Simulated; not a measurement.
# Rb: a line through an energy map, part 2 of 2

Aim: follow the energy of Rb (R-3m, No. 166; 3 atoms in the cell) along one coordinate, volume per atom, with the other held at c/a of the conventional cell = 6.86.

DFT PBE+D3(BJ), scalar-relativistic, plane waves, PAW.

**7. Point (85.9 Å³, 6.86)**

Input file input.yaml:

```yaml
crystal:
  lattice:
    - [2.53348662, 1.4627091821, 11.5874922034]
    - [-2.53348662, 1.4627091821, 11.5874922034]
    - [0.0, -2.9254183641, 11.5874922034]
  atoms:
    - { symbol: Rb, position: [0.0, 0.0, 0.0] }
    - { symbol: Rb, position: [0.7777983933, 0.7777983933, 0.7777983933] }
    - { symbol: Rb, position: [0.2222016067, 0.2222016067, 0.2222016067] }
basis:
  ecutwfc: 420
kpoints:
  mp_grid: { grid: [12, 12, 12] }
hamiltonian:
  xc: pbe
  dispersion: d3bj
scf:
  occupations: { method: gaussian, width: 0.15 }
output:
  forces: true
  stress: true
  eigenvalues: true
  write_density: true
  write_potential: true
  elf: true
  volumetric_format: npy
```

The run is started by

```console
dft run input.yaml --threads 1 --pin off --max-ram 2048MiB --backend cpu --events-out ev --progress --plain --runs-dir out
```

What it wrote:

```text
Warning: RAYON_NUM_THREADS=1 ignored (pool sized by the plan → 1); use --threads N
basis.fft_grid_basis auto: the FFT boxes are laid along the combinations [[1, -1, 0], [0, 1, 0], [0, -1, 1]] of the cell's own vectors, 5.067, 11.951 and 5.067 Å long. The dense box has 36×80×36 points. Along the cell's own vectors, as sized, it would have 80×80×80, 4.94 times as many. Of the 12 symmetry operations that the crystal satisfies within crystal.symmetry.tolerance (time reversal apart; of a slab, those that keep its plane) the dense box along the cell's own vectors carries 12, and the one as laid loses 8 of those. basis.fft_grid_basis: typed keeps the cell's own vectors: state it where this run's energies or levels are differenced outside the engine with another run's, or held beside a run that keeps those vectors. Those combinations have planes normal to reciprocal vector 3, as the cell's own vectors have. Each planar average written beside output.write_density, output.write_potential has a row for each plane of the box: 36. The volumetric files lie along those combinations, not along the cell's own vectors: a cube or XSF file states them, and fields.json those of NumPy files.
Engine: dft, aarch64-unknown-linux-gnu
Pseudopotentials: kind: paw
Pseudopotential: Rb, paw, valence charge 9, recommended cutoff 420 eV (normal), Rb.paw
Functional definition: PBE
  parameter kappa = 0.804
  parameter beta = 0.06672455060314922
  exchange = pbe_x(kappa = kappa, mu = beta*pi^2/3)
  correlation = pbe_c(beta = beta)
Crystal: 3 atoms, lattice volume = 257.642 Å³
Basis set: ecut = 420 eV, 5097 PW (Γ), FFT grids on a1−a2, a2, −a2+a3, exchange–correlation on 72×160×72 points (8 copies of the dense FFT grid, shifted against one another)
Bands: 18, of which v1, the nominal top of the filled ones, is band 14 counted from 1 (13 counted from 0)
Symmetry: 12 space group operations
Space group: R-3m (ITA 166), of the structure as read, at distance tolerance 6.4e-5 Å
k-points: 189 of 1728
Non-local potential: Rb, projectors of the file, l = 0: 3, l = 1: 2, l = 2: 2
PAW form: soft (Blöchl's): semilocal exchange-correlation on the pseudo side does not see the compensation charge
PAW one-centre angular grid: Rb, 110 points (default); XC on 64 Gauss nodes
Initial density: superposition of atomic densities (neutral atoms: chi_scale 0, normalization atom), corrected by the library's trained network
Initial wavefunctions: pseudopotential atomic-orbital guess
Functional: x = pbe(κ = 0.804, μ = 0.2195149727645171), c = pbe(β = 0.06672455060314922)
SCF iter   1: F=—  HF=-9802.369373 eV  |F-HF|=—  |Δ(HF+E_count)|=         —  Δρ=1.87e-4  dr2=2.73e-4  ethr=1.77e-3  ⟨swp⟩=7.6  Hψ=18214  notcnv=0
preconditioner: auto → Kerker (q_TF=auto, 1.873 Å⁻¹)  [metal: Δε(μ)=0.004 eV  Ē_g=1.996 eV  σ=0.150 eV  W_gap=0.01  n_scr=30 (ndim 8)  ℏωp=4.0 eV  f_vac=0.000  D(μ)=2.47/eV (n_scr^D=4)]
SCF iter   2: F=—  HF=-9802.370542 eV  |F-HF|=—  |Δ(HF+E_count)|=   1.17e-3  Δρ=1.33e-4  dr2=1.09e-4  ethr=1.01e-6  ⟨swp⟩=3.1  Hψ=9287  notcnv=0
SCF iter   3: F=—  HF=-9802.370571 eV  |F-HF|=—  |Δ(HF+E_count)|=   2.92e-5  Δρ=5.31e-5  dr2=2.92e-5  ethr=4.02e-7  ⟨swp⟩=2.0  Hψ=4019  notcnv=0
SCF iter   4: F=—  HF=-9802.370518 eV  |F-HF|=—  |Δ(HF+E_count)|=   5.37e-5  Δρ=4.12e-5  dr2=5.42e-6  ethr=1.08e-7  ⟨swp⟩=1.9  Hψ=3723  notcnv=0
SCF iter   5: F=—  HF=-9802.370518 eV  |F-HF|=—  |Δ(HF+E_count)|=   2.25e-7  Δρ=1.04e-5  dr2=5.09e-7  ethr=2.01e-8  ⟨swp⟩=1.9  Hψ=3721  notcnv=0
SCF iter   6: F=-9802.370518 eV  HF=-9802.370518 eV  |F-HF|=2.62e-9  |Δ(HF+E_count)|=   1.23e-8  Δρ=3.37e-6  dr2=7.45e-8  ethr=3.70e-10  ⟨swp⟩=8.6  Hψ=26940  notcnv=0
SCF 1 converged in 6 iterations: F = -9802.370518 eV  dr2 = 7.45e-8
SCF converged after 6 iterations
Free energy (F): -9802.370518 eV
Harris-Foulkes:  -9802.370518 eV  (|F-HF|=2.62e-9)
Internal energy: -9802.342703 eV  (E = F + TS)
E sigma→0 (E₀):  -9802.356611 eV
Entropy (-TS):   -0.027815 eV (-9.272 meV/atom)
Fermi energy:    2.196358 eV
--- Per-component energies (eV) ---
  E_band       = -349.468777
  E_kinetic    = 572.625651
  E_local      = -2091.495310  (includes V_loc(G=0)·N_el)
  E_nonlocal   = 520.949028
  E_hartree    = 582.599680
  E_xc         = -388.011184
  E_vxc        = -405.803568  (∫ρ·V_xc dr)
  E_paw        = -7854.091720  (= ΣΔE_a)
  E_vpaw       = -110.950276  (= ΣTr[D̂ρ^β])
  E_aug_tail   = -0.000003  (compensation charges beyond the density's cutoff)
  E_ewald      = -1144.597248
  E_disp       = -0.321598  (pairwise vdW)
  E_smearing   = -0.027815  (= −TS)
  E_closure    = 0.000000  (closes the sum)
  Σ components = -9802.370518   (vs F -9802.370518, Δ=0.00e0)
--- Forces (eV/Å), atoms counted from 1 ---
  atom   1  Rb    -0.00000000     0.00000000     0.00000000
  atom   2  Rb     0.00000000    -0.00000000    -0.00018982
  atom   3  Rb     0.00000000     0.00000000     0.00018982
  max |Σ_I F_I| component: 1.16e-18 eV/Å
--- Stress (GPa, compression-positive) ---
       -0.078814       0.000000       0.000000
        0.000000      -0.078814       0.000000
       -0.000000       0.000000       0.181033
  P = ⅓ Tr σ = 0.0078 GPa (0.078 kbar)
--- Band table (eV; the first three rows and the last of 189) ---
  k-point 0: bands = ["-26.6781", "-26.6731", "-26.6727", "-10.8123", "-10.8122", "-10.7346", "-10.7346", "-10.7340", "-10.7340", "-10.7172", "-10.7172", "-10.7102", "0.1426", "1.4534", "1.4540", "4.1422", "4.1540", "5.5092"]
  k-point 1: bands = ["-26.6778", "-26.6731", "-26.6725", "-10.8147", "-10.8086", "-10.7396", "-10.7363", "-10.7359", "-10.7351", "-10.7224", "-10.7178", "-10.7116", "0.2131", "1.4507", "1.5799", "4.0894", "4.2231", "5.2962"]
  k-point 2: bands = ["-26.6771", "-26.6729", "-26.6722", "-10.8151", "-10.8061", "-10.7510", "-10.7422", "-10.7404", "-10.7386", "-10.7361", "-10.7194", "-10.7156", "0.4207", "1.5666", "1.8226", "4.0512", "4.2820", "4.8016"]
  k-point 188: bands = ["-26.6766", "-26.6761", "-26.6712", "-10.8451", "-10.7449", "-10.7447", "-10.7400", "-10.7400", "-10.7233", "-10.7233", "-10.7226", "-10.7226", "0.4969", "0.4972", "2.4820", "3.1118", "5.3688", "5.4054"]
```

It took 40 s on 1 thread of Arm Neoverse V2, shared host; peak memory 0.87 GiB.

The maps below are laid out on this run's own conventional cell (a, b, c = 5.067, 5.067, 34.762 Å).

Density in a lattice plane of the grid's cell (edges 5.07 and 34.76 Å, at 0.000 of the third edge), which holds Rb.

Ten even steps from ' ' (0.01 e/Å³) to '@' (1.38 e/Å³):
```
            
            
            
@@::      ::
++..      ..
            
            
            
            
            
            
            
            
            
++..      ..
@@::      ::
            
            
            
**%%      %%
```
Columns run along the first of these edges and rows up along the second, over one cell in 6 and 20 even steps from the bottom left corner. Atoms in the plane (fractional): Rb at (0.00, 0.00), Rb at (1.00, 0.78), Rb at (0.00, 0.22).

ELF in the same plane.

Values, 12 rows by 6 columns:
```
0.50 0.28 0.05 0.05 0.05 0.28
0.05 0.09 0.25 0.24 0.25 0.09
0.84 0.51 0.05 0.35 0.05 0.51
0.42 0.13 0.06 0.22 0.06 0.13
0.41 0.23 0.05 0.05 0.05 0.23
0.43 0.41 0.26 0.17 0.26 0.41
0.41 0.23 0.05 0.05 0.05 0.23
0.42 0.13 0.06 0.22 0.06 0.13
0.84 0.51 0.05 0.35 0.05 0.51
0.05 0.09 0.25 0.24 0.25 0.09
0.50 0.28 0.05 0.05 0.05 0.28
0.00 0.87 0.07 0.23 0.07 0.87
```
Columns run along the first of these edges and rows up along the second, over one cell in 6 and 12 even steps from the bottom left corner. Atoms in the plane (fractional): Rb at (0.00, 0.00), Rb at (1.00, 0.78), Rb at (0.00, 0.22).

Both are smooth fields of the valence electrons: close to the nuclei they are not physical.

Energy on the map's scale: 3.0 meV/atom.

**8. Point (91.0 Å³, 6.86)**

Changes to input.yaml since step 7:

```diff
@@ -2,5 +2,5 @@
   lattice:
-    - [2.53348662, 1.4627091821, 11.5874922034]
-    - [-2.53348662, 1.4627091821, 11.5874922034]
-    - [0.0, -2.9254183641, 11.5874922034]
+    - [2.5831788283, 1.4913989919, 11.8147711129]
+    - [-2.5831788283, 1.4913989919, 11.8147711129]
+    - [0.0, -2.9827979837, 11.8147711129]
   atoms:
@@ -22,5 +22 @@
   eigenvalues: true
-  write_density: true
-  write_potential: true
-  elf: true
-  volumetric_format: npy
```

The run is started by

```console
dft run input.yaml --threads 1 --pin off --max-ram 2048MiB --backend cpu --events-out ev --progress --plain --runs-dir out
```

What it wrote:

```text
Warning: RAYON_NUM_THREADS=1 ignored (pool sized by the plan → 1); use --threads N
basis.fft_grid_basis auto: the FFT boxes are laid along the combinations [[1, 0, -1], [0, 1, -1], [0, 0, 1]] of the cell's own vectors, 5.166, 5.166 and 12.185 Å long. The dense box has 36×36×90 points. Along the cell's own vectors, as sized, it would have 90×90×90, 6.25 times as many. Of the 12 symmetry operations that the crystal satisfies within crystal.symmetry.tolerance (time reversal apart; of a slab, those that keep its plane) the dense box along the cell's own vectors carries 12, and the one as laid loses 8 of those. basis.fft_grid_basis: typed keeps the cell's own vectors: state it where this run's energies or levels are differenced outside the engine with another run's, or held beside a run that keeps those vectors.
[... 8 set-up lines as earlier in the session ...]
Crystal: 3 atoms, lattice volume = 273.102 Å³
Basis set: ecut = 420 eV, 5337 PW (Γ), FFT grids on a1−a3, a2−a3, a3, exchange–correlation on 72×72×180 points (8 copies of the dense FFT grid, shifted against one another)
Bands: 18, of which v1, the nominal top of the filled ones, is band 14 counted from 1 (13 counted from 0)
[... 1 set-up line as earlier in the session ...]
Space group: R-3m (ITA 166), of the structure as read, at distance tolerance 6.5e-5 Å
k-points: 189 of 1728
[... 6 set-up lines as earlier in the session ...]
SCF iter   1: F=—  HF=-9802.362173 eV  |F-HF|=—  |Δ(HF+E_count)|=         —  Δρ=1.74e-4  dr2=1.94e-4  ethr=1.77e-3  ⟨swp⟩=7.6  Hψ=18139  notcnv=0
preconditioner: auto → Kerker (q_TF=auto, 1.855 Å⁻¹)  [metal: Δε(μ)=0.007 eV  Ē_g=1.960 eV  σ=0.150 eV  W_gap=0.03  n_scr=30 (ndim 8)  ℏωp=3.9 eV  f_vac=0.000  D(μ)=2.53/eV (n_scr^D=4)]
SCF iter   2: F=—  HF=-9802.363066 eV  |F-HF|=—  |Δ(HF+E_count)|=   8.93e-4  Δρ=1.22e-4  dr2=7.84e-5  ethr=7.18e-7  ⟨swp⟩=3.3  Hψ=9644  notcnv=0
SCF iter   3: F=—  HF=-9802.363026 eV  |F-HF|=—  |Δ(HF+E_count)|=   4.04e-5  Δρ=4.54e-5  dr2=2.47e-5  ethr=2.90e-7  ⟨swp⟩=1.9  Hψ=3779  notcnv=0
SCF iter   4: F=—  HF=-9802.363031 eV  |F-HF|=—  |Δ(HF+E_count)|=   5.65e-6  Δρ=2.60e-5  dr2=4.07e-6  ethr=9.13e-8  ⟨swp⟩=1.9  Hψ=3725  notcnv=0
SCF iter   5: F=—  HF=-9802.363032 eV  |F-HF|=—  |Δ(HF+E_count)|=   1.26e-7  Δρ=7.75e-6  dr2=3.45e-7  ethr=1.51e-8  ⟨swp⟩=1.9  Hψ=3718  notcnv=0
SCF iter   6: F=-9802.363032 eV  HF=-9802.363032 eV  |F-HF|=3.18e-9  |Δ(HF+E_count)|=   5.44e-8  Δρ=2.53e-6  dr2=3.92e-8  ethr=3.70e-10  ⟨swp⟩=7.2  Hψ=16797  notcnv=0
SCF 1 converged in 6 iterations: F = -9802.363032 eV  dr2 = 3.92e-8
SCF converged after 6 iterations
Free energy (F): -9802.363032 eV
Harris-Foulkes:  -9802.363032 eV  (|F-HF|=3.18e-9)
Internal energy: -9802.334544 eV  (E = F + TS)
E sigma→0 (E₀):  -9802.348788 eV
Entropy (-TS):   -0.028487 eV (-9.496 meV/atom)
Fermi energy:    1.944023 eV
--- Per-component energies (eV) ---
  E_band       = -356.804178
  E_kinetic    = 572.234404
  E_local      = -2127.856734  (includes V_loc(G=0)·N_el)
  E_nonlocal   = 520.779495
  E_hartree    = 597.209749
  E_xc         = -387.754886
  E_vxc        = -405.460698  (∫ρ·V_xc dr)
  E_paw        = -7854.063925  (= ΣΔE_a)
  E_vpaw       = -110.923722  (= ΣTr[D̂ρ^β])
  E_aug_tail   = -0.000003  (compensation charges beyond the density's cutoff)
  E_ewald      = -1122.578809
  E_disp       = -0.303836  (pairwise vdW)
  E_smearing   = -0.028487  (= −TS)
  E_closure    = -0.000000  (closes the sum)
  Σ components = -9802.363032   (vs F -9802.363032, Δ=0.00e0)
--- Forces (eV/Å), atoms counted from 1 ---
  atom   1  Rb     0.00000000     0.00000000    -0.00000000
  atom   2  Rb     0.00000000     0.00000000     0.00007576
  atom   3  Rb     0.00000000    -0.00000000    -0.00007576
  max |Σ_I F_I| component: 2.47e-32 eV/Å
--- Stress (GPa, compression-positive) ---
       -0.231640      -0.000000      -0.000000
       -0.000000      -0.231640       0.000000
       -0.000000       0.000000      -0.003030
  P = ⅓ Tr σ = -0.1554 GPa (-1.554 kbar)
--- Band table (eV; the first three rows and the last of 189) ---
  k-point 0: bands = ["-26.9570", "-26.9533", "-26.9528", "-11.0796", "-11.0796", "-11.0164", "-11.0164", "-11.0157", "-11.0157", "-11.0018", "-11.0018", "-10.9961", "-0.0301", "1.2236", "1.2244", "3.8619", "3.8726", "5.2210"]
  k-point 1: bands = ["-26.9568", "-26.9532", "-26.9527", "-11.0817", "-11.0766", "-11.0203", "-11.0177", "-11.0173", "-11.0166", "-11.0060", "-11.0023", "-10.9973", "0.0367", "1.2204", "1.3455", "3.8111", "3.9453", "5.0109"]
  k-point 2: bands = ["-26.9562", "-26.9531", "-26.9524", "-11.0820", "-11.0746", "-11.0295", "-11.0223", "-11.0210", "-11.0195", "-11.0172", "-11.0037", "-11.0006", "0.2338", "1.3313", "1.5789", "3.7800", "4.0137", "4.5212"]
  k-point 188: bands = ["-26.9559", "-26.9554", "-26.9517", "-11.1067", "-11.0245", "-11.0243", "-11.0207", "-11.0207", "-11.0069", "-11.0069", "-11.0062", "-11.0062", "0.3062", "0.3066", "2.2457", "2.8109", "5.0762", "5.1108"]
```

Wall time 27 s (1 thread of Arm Neoverse V2, shared host); peak memory 0.91 GiB.

On the map this point reads 5.5 meV/atom.

**9. The run at (96.2 Å³, 6.86)**

Changes to input.yaml since step 8:

```diff
@@ -2,5 +2,5 @@
   lattice:
-    - [2.5831788283, 1.4913989919, 11.8147711129]
-    - [-2.5831788283, 1.4913989919, 11.8147711129]
-    - [0.0, -2.9827979837, 11.8147711129]
+    - [2.6310184006, 1.5190191818, 12.0335765592]
+    - [-2.6310184006, 1.5190191818, 12.0335765592]
+    - [0.0, -3.0380383636, 12.0335765592]
   atoms:
```

The run is started by

```console
dft run input.yaml --threads 1 --pin off --max-ram 2048MiB --backend cpu --events-out ev --progress --plain --runs-dir out
```

What it wrote:

```text
Warning: RAYON_NUM_THREADS=1 ignored (pool sized by the plan → 1); use --threads N
basis.fft_grid_basis auto: the FFT boxes are laid along the combinations [[1, 0, -1], [0, 1, -1], [0, 0, 1]] of the cell's own vectors, 5.262, 5.262 and 12.411 Å long. The dense box has 36×36×90 points. Along the cell's own vectors, as sized, it would have 90×90×90, 6.25 times as many. Of the 12 symmetry operations that the crystal satisfies within crystal.symmetry.tolerance (time reversal apart; of a slab, those that keep its plane) the dense box along the cell's own vectors carries 12, and the one as laid loses 8 of those. basis.fft_grid_basis: typed keeps the cell's own vectors: state it where this run's energies or levels are differenced outside the engine with another run's, or held beside a run that keeps those vectors.
[... 8 set-up lines as earlier in the session ...]
Crystal: 3 atoms, lattice volume = 288.558 Å³
Basis set: ecut = 420 eV, 5663 PW (Γ), FFT grids on a1−a3, a2−a3, a3, exchange–correlation on 72×72×180 points (8 copies of the dense FFT grid, shifted against one another)
Bands: 18, of which v1, the nominal top of the filled ones, is band 14 counted from 1 (13 counted from 0)
[... 1 set-up line as earlier in the session ...]
Space group: R-3m (ITA 166), of the structure as read, at distance tolerance 6.6e-5 Å
k-points: 189 of 1728
[... 6 set-up lines as earlier in the session ...]
SCF iter   1: F=—  HF=-9802.340699 eV  |F-HF|=—  |Δ(HF+E_count)|=         —  Δρ=1.79e-4  dr2=1.72e-4  ethr=1.77e-3  ⟨swp⟩=7.6  Hψ=18054  notcnv=0
preconditioner: auto → Kerker (q_TF=auto, 1.838 Å⁻¹)  [metal: Δε(μ)=0.010 eV  Ē_g=1.924 eV  σ=0.150 eV  W_gap=0.04  n_scr=30 (ndim 8)  ℏωp=3.8 eV  f_vac=0.000  D(μ)=2.60/eV (n_scr^D=4)]
SCF iter   2: F=—  HF=-9802.341607 eV  |F-HF|=—  |Δ(HF+E_count)|=   9.08e-4  Δρ=1.23e-4  dr2=8.46e-5  ethr=6.39e-7  ⟨swp⟩=3.3  Hψ=9635  notcnv=0
SCF iter   3: F=—  HF=-9802.341784 eV  |F-HF|=—  |Δ(HF+E_count)|=   1.77e-4  Δρ=5.20e-5  dr2=3.13e-5  ethr=3.13e-7  ⟨swp⟩=1.9  Hψ=3721  notcnv=0
SCF iter   4: F=—  HF=-9802.341796 eV  |F-HF|=—  |Δ(HF+E_count)|=   1.17e-5  Δρ=2.09e-5  dr2=4.21e-6  ethr=1.16e-7  ⟨swp⟩=1.9  Hψ=3723  notcnv=0
SCF iter   5: F=—  HF=-9802.341796 eV  |F-HF|=—  |Δ(HF+E_count)|=   7.44e-7  Δρ=6.24e-6  dr2=3.12e-7  ethr=1.56e-8  ⟨swp⟩=1.9  Hψ=3725  notcnv=0
SCF iter   6: F=-9802.341797 eV  HF=-9802.341797 eV  |F-HF|=9.08e-10  |Δ(HF+E_count)|=   1.64e-7  Δρ=2.79e-6  dr2=6.00e-8  ethr=3.70e-10  ⟨swp⟩=7.4  Hψ=17065  notcnv=0
SCF 1 converged in 6 iterations: F = -9802.341797 eV  dr2 = 6.00e-8
SCF converged after 6 iterations
Free energy (F): -9802.341797 eV
Harris-Foulkes:  -9802.341797 eV  (|F-HF|=9.08e-10)
Internal energy: -9802.312571 eV  (E = F + TS)
E sigma→0 (E₀):  -9802.327184 eV
Entropy (-TS):   -0.029225 eV (-9.742 meV/atom)
Fermi energy:    1.719864 eV
--- Per-component energies (eV) ---
  E_band       = -363.444977
  E_kinetic    = 571.890659
  E_local      = -2161.718840  (includes V_loc(G=0)·N_el)
  E_nonlocal   = 520.632734
  E_hartree    = 610.899554
  E_xc         = -387.522092
  E_vxc        = -405.150102  (∫ρ·V_xc dr)
  E_paw        = -7854.039772  (= ΣΔE_a)
  E_vpaw       = -110.900473  (= ΣTr[D̂ρ^β])
  E_aug_tail   = -0.000003  (compensation charges beyond the density's cutoff)
  E_ewald      = -1102.167059
  E_disp       = -0.287753  (pairwise vdW)
  E_smearing   = -0.029225  (= −TS)
  E_closure    = -0.000000  (closes the sum)
  Σ components = -9802.341797   (vs F -9802.341797, Δ=0.00e0)
--- Forces (eV/Å), atoms counted from 1 ---
  atom   1  Rb     0.00000000     0.00000000     0.00000000
  atom   2  Rb     0.00000000     0.00000000     0.00030085
  atom   3  Rb     0.00000000    -0.00000000    -0.00030085
  max |Σ_I F_I| component: 0.00e0 eV/Å
--- Stress (GPa, compression-positive) ---
       -0.346078       0.000000       0.000000
        0.000000      -0.346078       0.000000
        0.000000       0.000000      -0.145196
  P = ⅓ Tr σ = -0.2791 GPa (-2.791 kbar)
--- Band table (eV; the first three rows and the last of 189) ---
  k-point 0: bands = ["-27.2102", "-27.2074", "-27.2069", "-11.3234", "-11.3233", "-11.2716", "-11.2716", "-11.2707", "-11.2707", "-11.2593", "-11.2593", "-11.2545", "-0.1811", "1.0211", "1.0219", "3.6101", "3.6199", "4.9604"]
  k-point 1: bands = ["-27.2101", "-27.2074", "-27.2068", "-11.3251", "-11.3209", "-11.2747", "-11.2726", "-11.2721", "-11.2716", "-11.2627", "-11.2597", "-11.2556", "-0.1176", "1.0176", "1.1387", "3.5611", "3.6953", "4.7527"]
  k-point 2: bands = ["-27.2097", "-27.2073", "-27.2067", "-11.3254", "-11.3193", "-11.2822", "-11.2761", "-11.2753", "-11.2739", "-11.2718", "-11.2608", "-11.2583", "0.0702", "1.1240", "1.3637", "3.5358", "3.7715", "4.2674"]
  k-point 188: bands = ["-27.2095", "-27.2089", "-27.2062", "-11.3457", "-11.2779", "-11.2777", "-11.2751", "-11.2751", "-11.2637", "-11.2637", "-11.2628", "-11.2628", "0.1393", "0.1398", "2.0331", "2.5459", "4.8117", "4.8445"]
```

It took 29 s on 1 thread of Arm Neoverse V2, shared host; peak memory 0.94 GiB.

On the map this point reads 12.6 meV/atom.

**10. The line in numbers**

What follows sums up all 2 parts.

| volume per atom (Å³) | step | energy (meV/atom) | slope (meV/atom per Å³) | pressure (GPa) |
| --- | --- | --- | --- | --- |
| 75.6 | 3 | 18.2 | −3.19 | 0.51 |
| 80.7 | 4 | 6.6 | −1.40 | 0.22 |
| 85.9 | 7 | 3.0 | −0.05 | 0.01 |
| 91.0 | 8 | 5.5 | 0.97 | −0.15 |
| 96.2 | 9 | 12.6 | 1.74 | −0.28 |

Energies count from the relaxed crystal. Slopes come from the forces (and the stress, where the cell changes), not from differences of energies.

| run | outcome |
| --- | --- |
| step 5, run with method left out, width left out (against step 4) | refused |

In words: The lowest point of the line is at 85.9 Å³, 3.0 meV/atom from the zero. A fit to energies and slopes at the lowest point and its two neighbours puts the minimum at 86.11 Å³, with a curvature of about 0.22 meV/atom per (Å³)². V·d²E/dV² there is about 3.1 GPa, a bulk modulus under this line's constraint. The well is lopsided: two grid steps out, the energy rises by 15.1 meV/atom towards smaller values and 9.6 meV/atom towards larger ones. The highest point computed, at 75.6 Å³, lies 15.1 meV/atom above the lowest. This is one cut through a surface in two coordinates; the map's lowest point lies off it. With the other coordinates free, the energies away from the reference would be the same or lower.
